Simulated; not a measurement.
**CO on a Na(110) slab cut from the Im-3m phase: a line through an energy map**

Aim: follow the energy of CO on a Na(110) slab cut from the Im-3m phase (8 atoms of substrate and one adsorbate in a 2 × 2 cell) along one coordinate, distance C9-O10, with the other held at height of the CO axis above the plane of Na5 = 1.76 Å.

Program: an electronic-structure code. Level of theory: DFT PBE, scalar-relativistic, plane waves, PAW. These are calculated values, not measurements.

7 further runs of the same task are left out: 7 set aside as unsound or not needed.

**1. The structure to begin with**

It takes space group P1 (No. 1, triclinic). The conventional cell has a = 7.267 Å, b = 7.267 Å, c = 20.967 Å, α = 90.00°, β = 90.00°, γ = 109.47°. Around Na (site symmetry 1) lie 6 Na at 3.63 Å. Na (site symmetry 1) has 1 C at 2.31 Å as nearest neighbours. Na (site symmetry 1) has 1 C at 2.89 Å and 1 O at 3.07 Å as nearest neighbours. Na (site symmetry 1) is surrounded by 1 O at 2.50 Å. Around Na (site symmetry 1) lie 6 Na at 3.63 Å and 1 O at 3.87 Å. Only part of the 10 independent sites is listed.

As a file:

```cif
data_structure
_symmetry_space_group_name_H-M 'P1'
_symmetry_Int_Tables_number 1
_cell_length_a 7.2665
_cell_length_b 7.2665
_cell_length_c 20.9665
_cell_angle_alpha 90.000
_cell_angle_beta 90.000
_cell_angle_gamma 109.471
_cell_volume 1043.76
loop_
_atom_site_label
_atom_site_type_symbol
_atom_site_symmetry_multiplicity
_atom_site_Wyckoff_symbol
_atom_site_fract_x
_atom_site_fract_y
_atom_site_fract_z
_atom_site_occupancy
Na1 Na 1 a 0.25000 0.25000 0.19078 1
Na2 Na 1 a 0.25000 0.75000 0.19078 1
Na3 Na 1 a 0.75000 0.25000 0.19078 1
Na4 Na 1 a 0.75000 0.75000 0.19078 1
Na5 Na 1 a 0.00000 0.00000 0.33227 1
Na6 Na 1 a 0.00000 0.50000 0.33227 1
Na7 Na 1 a 0.50000 0.00000 0.33227 1
Na8 Na 1 a 0.50000 0.50000 0.33227 1
C1 C 1 a 0.07660 0.83333 0.41621 1
O1 O 1 a 0.25674 0.83333 0.41621 1
```

This is the geometry of the first run shown, built on a cell relaxed beforehand with the same method.

**2. Plan of the line**

Atoms count from 1 in the order of the input.

CO lies flat over one site of a rigid substrate while its bond length and height are varied.

The axes are (1) distance C9-O10: 8 values from 1.040 to 3.040 Å; (2) height of the CO axis above the plane of Na5: 8 values from 0.80 to 3.60 Å.

Nothing else is relaxed. Points are written as (first, second).

**3. Grid point (1.309 Å, 1.76 Å)**

A dipole layer in the vacuum cancels the field that periodic copies would set up if the slab's two faces differ.

input.yaml

```yaml
crystal:
  lattice:
    - [7.2665057608, 0.0, 0.0]
    - [-2.4221685869, 6.850927332, 0.0]
    - [0.0, 0.0, 20.9665385532]
  atoms:
    - { symbol: Na, position: [0.25, 0.25, 0.19078018] }
    - { symbol: Na, position: [0.25, 0.75, 0.19078018] }
    - { symbol: Na, position: [0.75, 0.25, 0.19078018] }
    - { symbol: Na, position: [0.75, 0.75, 0.19078018] }
    - { symbol: Na, position: [0.0, 0.0, 0.3322693699] }
    - { symbol: Na, position: [0.0, 0.5, 0.3322693699] }
    - { symbol: Na, position: [0.5, 0.0, 0.3322693699] }
    - { symbol: Na, position: [0.5, 0.5, 0.3322693699] }
    - { symbol: C, position: [0.0765958649, 0.8333333333, 0.4162126491] }
    - { symbol: O, position: [0.2567374684, 0.8333333333, 0.4162126491] }
basis:
  ecutwfc: 420
kpoints:
  mp_grid: { grid: [4, 4, 1] }
hamiltonian:
  xc: pbe
scf:
  occupations: { method: gaussian, width: 0.1 }
output:
  forces: true
  eigenvalues: true
efield:
  axis: 3
  dipole_correction: true
  ramp_width: 0.04
```

Command:

```bash
$ dft run input.yaml --threads 4 --pin off --max-ram 12288MiB --backend cpu --events-out ev --progress --plain --runs-dir out
```

Standard output, cut to the lines that bear on the results:

```text
Warning: RAYON_NUM_THREADS=4 ignored (pool sized by the plan → 4); use --threads N
[...]
Pseudopotentials: kind: paw
Pseudopotential: Na, paw, valence charge 9, recommended cutoff 420 eV (normal), Na.paw
Pseudopotential: C, paw, valence charge 4, recommended cutoff 420 eV (normal), C.paw
Pseudopotential: O, paw, valence charge 6, recommended cutoff 420 eV (normal), O.paw
Functional definition: PBE
[...]
Crystal: 10 atoms, lattice volume = 1043.763 Å³
Basis set: ecut = 420 eV, 20359 PW (Γ), exchange–correlation on 100×100×288 points (8 copies of the dense FFT grid, shifted against one another)
Bands: 51, of which v1, the nominal top of the filled ones, is band 41 counted from 1 (40 counted from 0)
Symmetry: 1 space group operations
Space group: P1 (ITA 1), of the structure as read, at distance tolerance 1.0e-4 Å
k-points: 10 of 16 (time reversal used)
[...]
SCF iter   1: F=—  HF=-12705.907472 eV  |F-HF|=—  |Δ(HF+E_count)|=         —  Δρ=4.89e-3  dr2=1.35e0  ethr=1.77e-3  p=-0.252 e·Å  D=-4.36e-2 V/Å  ΔV_dip=0.91 eV  dr2_dipole=3.75e-1  V_vac-E_F(+/−)=3.44/2.53 eV  ⟨swp⟩=11.7  Hψ=2685  notcnv=0
[...]
SCF iter  12: F=-12705.802012 eV  HF=-12705.802012 eV  |F-HF|=2.53e-8  |Δ(HF+E_count)|=   1.39e-7  Δρ=8.41e-7  dr2=1.36e-8  ethr=1.22e-10  p=-0.114 e·Å  D=-1.97e-2 V/Å  ΔV_dip=0.41 eV  dr2_dipole=1.01e-9  V_vac-E_F(+/−)=3.41/2.99 eV  ⟨swp⟩=17.4  Hψ=1938  notcnv=0
[...]
SCF converged after 12 iterations
Free energy (F): -12705.802012 eV
[...]
E sigma→0 (E₀):  -12705.780954 eV
Entropy (-TS):   -0.042117 eV (-4.212 meV/atom)
Fermi energy:    -1.539336 eV
Dipole field:    D = -0.019737 V/Å  (p = -0.113849 e·Å, saw-weighted, corrected)
Work function:   Φ+ = 3.4083 eV   Φ− = 2.9944 eV
Levels:          The Fermi level and band energies are counted from a zero that moves with the ramp; work functions are not
[...]
--- Forces (eV/Å), atoms counted from 1 ---
  atom   1  Na     0.00517841     0.02059159     0.01939706
  atom   2  Na     0.01429026    -0.01299431    -0.02026911
  atom   3  Na    -0.00891312     0.00211199    -0.00051697
  atom   4  Na    -0.01044969    -0.00980202     0.01772290
  atom   5  Na    -0.44468614     0.38342061    -0.52451770
  atom   6  Na    -0.05023825    -0.01170084     0.04872054
  atom   7  Na    -0.03783500     0.01565128     0.07409393
  atom   8  Na     0.05492106    -0.02307792    -0.02325746
[...]
--- Band table (eV; the first three rows and the last of 10) ---
[...]
```

It took 11 s on 4 threads of Arm Neoverse V1, shared host; peak memory 1.5 GiB.

Read from this run: work function 3.41 eV (top face), 2.99 eV (bottom face); dipole along +c -0.114 e·Å per cell.

**4. The run at (1.885 Å, 1.76 Å)**

input.yaml, as its differences from that of step 3:

```diff
@@ -14,4 +14,4 @@
     - { symbol: Na, position: [0.5, 0.5, 0.3322693699] }
-    - { symbol: C, position: [0.0765958649, 0.8333333333, 0.4162126491] }
-    - { symbol: O, position: [0.2567374684, 0.8333333333, 0.4162126491] }
+    - { symbol: C, position: [0.0369619598, 0.8333333333, 0.4162126491] }
+    - { symbol: O, position: [0.2963713736, 0.8333333333, 0.4162126491] }
 basis:
```

Command:

```bash
$ dft run input.yaml --threads 4 --pin off --max-ram 12288MiB --backend cpu --events-out ev --progress --plain --runs-dir out
```

Standard output, cut to the lines that bear on the results:

```text
Warning: RAYON_NUM_THREADS=4 ignored (pool sized by the plan → 4); use --threads N
[...]
[... 5 set-up lines as earlier in the session ...]
[...]
Crystal: 10 atoms, lattice volume = 1043.763 Å³
Basis set: ecut = 420 eV, 20359 PW (Γ), exchange–correlation on 100×100×288 points (8 copies of the dense FFT grid, shifted against one another)
Bands: 51, of which v1, the nominal top of the filled ones, is band 41 counted from 1 (40 counted from 0)
[... 2 set-up lines as earlier in the session ...]
k-points: 10 of 16 (time reversal used)
[...]
SCF converged after 12 iterations
Free energy (F): -12701.613715 eV
[...]
E sigma→0 (E₀):  -12701.583854 eV
Entropy (-TS):   -0.059722 eV (-5.972 meV/atom)
Fermi energy:    -2.131420 eV
Dipole field:    D = -0.087075 V/Å  (p = -0.502266 e·Å, saw-weighted, corrected)
Work function:   Φ+ = 4.8189 eV   Φ− = 2.9932 eV
Levels:          The Fermi level and band energies are counted from a zero that moves with the ramp; work functions are not
[...]
--- Forces (eV/Å), atoms counted from 1 ---
  atom   1  Na     0.00634640     0.01588902     0.01410366
  atom   2  Na     0.00600262    -0.00561611    -0.04539180
  atom   3  Na    -0.01097511    -0.00067103     0.01629661
  atom   4  Na    -0.00011432    -0.00658732     0.00625868
  atom   5  Na    -0.26342826     0.54565715    -0.73820324
  atom   6  Na     0.03254251     0.36140674     0.39852023
  atom   7  Na    -0.25633492    -0.17609557     0.45067927
  atom   8  Na    -0.00277931     0.11644640     0.17436784
[...]
--- Band table (eV; the first three rows and the last of 10) ---
[...]
```

Wall time 12 s (4 threads of Arm Neoverse V1, shared host); peak memory 1.5 GiB.

This gives work function 4.82 eV (top face), 2.99 eV (bottom face); dipole along +c -0.502 e·Å per cell.

**5. Grid point (2.239 Å, 1.76 Å)**

input.yaml, as its differences from that of step 4:

```diff
@@ -14,4 +14,4 @@
     - { symbol: Na, position: [0.5, 0.5, 0.3322693699] }
-    - { symbol: C, position: [0.0369619598, 0.8333333333, 0.4162126491] }
-    - { symbol: O, position: [0.2963713736, 0.8333333333, 0.4162126491] }
+    - { symbol: C, position: [0.0126036222, 0.8333333333, 0.4162126491] }
+    - { symbol: O, position: [0.3207297111, 0.8333333333, 0.4162126491] }
 basis:
```

Command:

```bash
$ dft run input.yaml --threads 4 --pin off --max-ram 12288MiB --backend cpu --events-out ev --progress --plain --runs-dir out
```

Standard output, cut to the lines that bear on the results:

```text
Warning: RAYON_NUM_THREADS=4 ignored (pool sized by the plan → 4); use --threads N
[...]
[... 5 set-up lines as earlier in the session ...]
[...]
Crystal: 10 atoms, lattice volume = 1043.763 Å³
Basis set: ecut = 420 eV, 20359 PW (Γ), exchange–correlation on 100×100×288 points (8 copies of the dense FFT grid, shifted against one another)
Bands: 51, of which v1, the nominal top of the filled ones, is band 41 counted from 1 (40 counted from 0)
[... 2 set-up lines as earlier in the session ...]
k-points: 10 of 16 (time reversal used)
[...]
SCF converged after 13 iterations
Free energy (F): -12700.032890 eV
[...]
E sigma→0 (E₀):  -12700.000571 eV
Entropy (-TS):   -0.064638 eV (-6.464 meV/atom)
Fermi energy:    -2.339180 eV
Dipole field:    D = -0.113390 V/Å  (p = -0.654059 e·Å, saw-weighted, corrected)
Work function:   Φ+ = 5.3311 eV   Φ− = 2.9537 eV
Levels:          The Fermi level and band energies are counted from a zero that moves with the ramp; work functions are not
[...]
--- Forces (eV/Å), atoms counted from 1 ---
  atom   1  Na     0.00403433     0.01268242     0.01373330
  atom   2  Na    -0.00029691    -0.00486565    -0.05016463
  atom   3  Na    -0.00886222    -0.00107664     0.01982883
  atom   4  Na     0.00923103    -0.00361929     0.00161468
  atom   5  Na    -0.17877181     0.70268753    -0.95301908
  atom   6  Na     0.05862245     0.47048041     0.51754838
  atom   7  Na    -0.22409823    -0.19239408     0.51338221
  atom   8  Na    -0.04247180     0.21352866     0.31082281
[...]
--- Band table (eV; the first three rows and the last of 10) ---
[...]
```

It took 11 s on 4 threads of Arm Neoverse V1, shared host; peak memory 1.5 GiB.

This gives work function 5.33 eV (top face), 2.95 eV (bottom face); dipole along +c -0.654 e·Å per cell.

**6. Grid point (2.625 Å, 1.76 Å)**

input.yaml, as its differences from that of step 5:

```diff
@@ -14,4 +14,4 @@
     - { symbol: Na, position: [0.5, 0.5, 0.3322693699] }
-    - { symbol: C, position: [0.0126036222, 0.8333333333, 0.4162126491] }
-    - { symbol: O, position: [0.3207297111, 0.8333333333, 0.4162126491] }
+    - { symbol: C, position: [-0.0139565989, 0.8333333333, 0.4162126491] }
+    - { symbol: O, position: [0.3472899323, 0.8333333333, 0.4162126491] }
 basis:
```

Command:

```bash
$ dft run input.yaml --threads 4 --pin off --max-ram 12288MiB --backend cpu --events-out ev --progress --plain --runs-dir out
```

Standard output, cut to the lines that bear on the results:

```text
Warning: RAYON_NUM_THREADS=4 ignored (pool sized by the plan → 4); use --threads N
[...]
[... 5 set-up lines as earlier in the session ...]
[...]
Crystal: 10 atoms, lattice volume = 1043.763 Å³
Basis set: ecut = 420 eV, 20359 PW (Γ), exchange–correlation on 100×100×288 points (8 copies of the dense FFT grid, shifted against one another)
Bands: 51, of which v1, the nominal top of the filled ones, is band 41 counted from 1 (40 counted from 0)
[... 2 set-up lines as earlier in the session ...]
k-points: 10 of 16 (time reversal used)
[...]
SCF converged after 14 iterations
Free energy (F): -12699.049945 eV
[...]
E sigma→0 (E₀):  -12699.018580 eV
Entropy (-TS):   -0.062728 eV (-6.273 meV/atom)
Fermi energy:    -2.485081 eV
Dipole field:    D = -0.131791 V/Å  (p = -0.760196 e·Å, saw-weighted, corrected)
Work function:   Φ+ = 5.6817 eV   Φ− = 2.9185 eV
Levels:          The Fermi level and band energies are counted from a zero that moves with the ramp; work functions are not
[...]
--- Forces (eV/Å), atoms counted from 1 ---
  atom   1  Na     0.00225143     0.01093573     0.01363292
  atom   2  Na    -0.00247414    -0.00585833    -0.04572188
  atom   3  Na    -0.00764483    -0.00022117     0.01528529
  atom   4  Na     0.01480097    -0.00275592     0.00169573
  atom   5  Na    -0.07046133     0.85255539    -1.16841882
  atom   6  Na     0.06194861     0.52613676     0.58750664
  atom   7  Na    -0.12894429    -0.15023479     0.46726552
  atom   8  Na    -0.07151606     0.32341422     0.43768338
[...]
--- Band table (eV; the first three rows and the last of 10) ---
[...]
```

Run time: 12 s. Hardware: 4 threads of Arm Neoverse V1, shared host; peak memory 1.5 GiB.

From the log: work function 5.68 eV (top face), 2.92 eV (bottom face); dipole along +c -0.760 e·Å per cell.

**7. Point (3.040 Å, 1.76 Å)**

input.yaml, as its differences from that of step 6:

```diff
@@ -14,4 +14,4 @@
     - { symbol: Na, position: [0.5, 0.5, 0.3322693699] }
-    - { symbol: C, position: [-0.0139565989, 0.8333333333, 0.4162126491] }
-    - { symbol: O, position: [0.3472899323, 0.8333333333, 0.4162126491] }
+    - { symbol: C, position: [-0.0425122771, 0.8333333333, 0.4162126491] }
+    - { symbol: O, position: [0.3758456104, 0.8333333333, 0.4162126491] }
 basis:
```

Command:

```bash
$ dft run input.yaml --threads 4 --pin off --max-ram 12288MiB --backend cpu --events-out ev --progress --plain --runs-dir out
```

Standard output, cut to the lines that bear on the results:

```text
Warning: RAYON_NUM_THREADS=4 ignored (pool sized by the plan → 4); use --threads N
[...]
[... 5 set-up lines as earlier in the session ...]
[...]
Crystal: 10 atoms, lattice volume = 1043.763 Å³
Basis set: ecut = 420 eV, 20359 PW (Γ), exchange–correlation on 100×100×288 points (8 copies of the dense FFT grid, shifted against one another)
Bands: 51, of which v1, the nominal top of the filled ones, is band 41 counted from 1 (40 counted from 0)
[... 2 set-up lines as earlier in the session ...]
k-points: 10 of 16 (time reversal used)
[...]
SCF converged after 15 iterations
Free energy (F): -12698.504172 eV
[...]
E sigma→0 (E₀):  -12698.473140 eV
Entropy (-TS):   -0.062065 eV (-6.206 meV/atom)
Fermi energy:    -2.586698 eV
Dipole field:    D = -0.142836 V/Å  (p = -0.823907 e·Å, saw-weighted, corrected)
Work function:   Φ+ = 5.9055 eV   Φ− = 2.9107 eV
Levels:          The Fermi level and band energies are counted from a zero that moves with the ramp; work functions are not
[...]
--- Forces (eV/Å), atoms counted from 1 ---
  atom   1  Na     0.00132553     0.01236062     0.00813266
  atom   2  Na     0.00133390    -0.00798579    -0.03943461
  atom   3  Na    -0.00737216     0.00051596     0.00389690
  atom   4  Na     0.01306015    -0.00384114     0.00648046
  atom   5  Na     0.06746841     0.94504405    -1.30606392
  atom   6  Na     0.04318321     0.53005101     0.61272972
  atom   7  Na    -0.02039311    -0.06675494     0.34456235
  atom   8  Na    -0.08164456     0.43489824     0.54373137
[...]
--- Band table (eV; the first three rows and the last of 10) ---
[...]
```

Wall time 12 s (4 threads of Arm Neoverse V1, shared host); peak memory 1.5 GiB.

From the log: work function 5.91 eV (top face), 2.91 eV (bottom face); dipole along +c -0.824 e·Å per cell.

**8. The line in numbers**

| distance C9-O10 (Å) | step | energy (eV) | slope (eV per Å) |
| --- | --- | --- | --- |
| 1.040 | – | 0.9 | −17.3 |
| 1.140 | – | 0.0 | −2.7 |
| 1.309 | 3 | 0.49 | 6.5 |
| 1.571 | – | 2.5 | 7.9 |
| 1.885 | 4 | 4.7 | 5.7 |
| 2.239 | 5 | 6.3 | 3.4 |
| 2.625 | 6 | 7.2 | 1.8 |
| 3.040 | 7 | 7.8 | 0.9 |

Energies count from the lowest point of the line. Rows without a step come from runs not printed here or follow by symmetry. Slopes come from the forces (and the stress, where the cell changes), not from differences of energies.

In words: The lowest point of the line is at 1.140 Å. The highest point computed, at 3.040 Å, lies 7.8 eV above the lowest. This is one cut through a surface in two coordinates; the map's lowest point lies off it. The runs have no spin polarisation; an open-shell atom or a torn bond's fragment regains its moment more than about 2.3 Å from its partners, so points where that holds lie too high, by up to some tenths of an eV; an intact closed-shell molecule is not affected. The final runs have no spin polarisation, so no magnetic state was tried and one may lie lower.
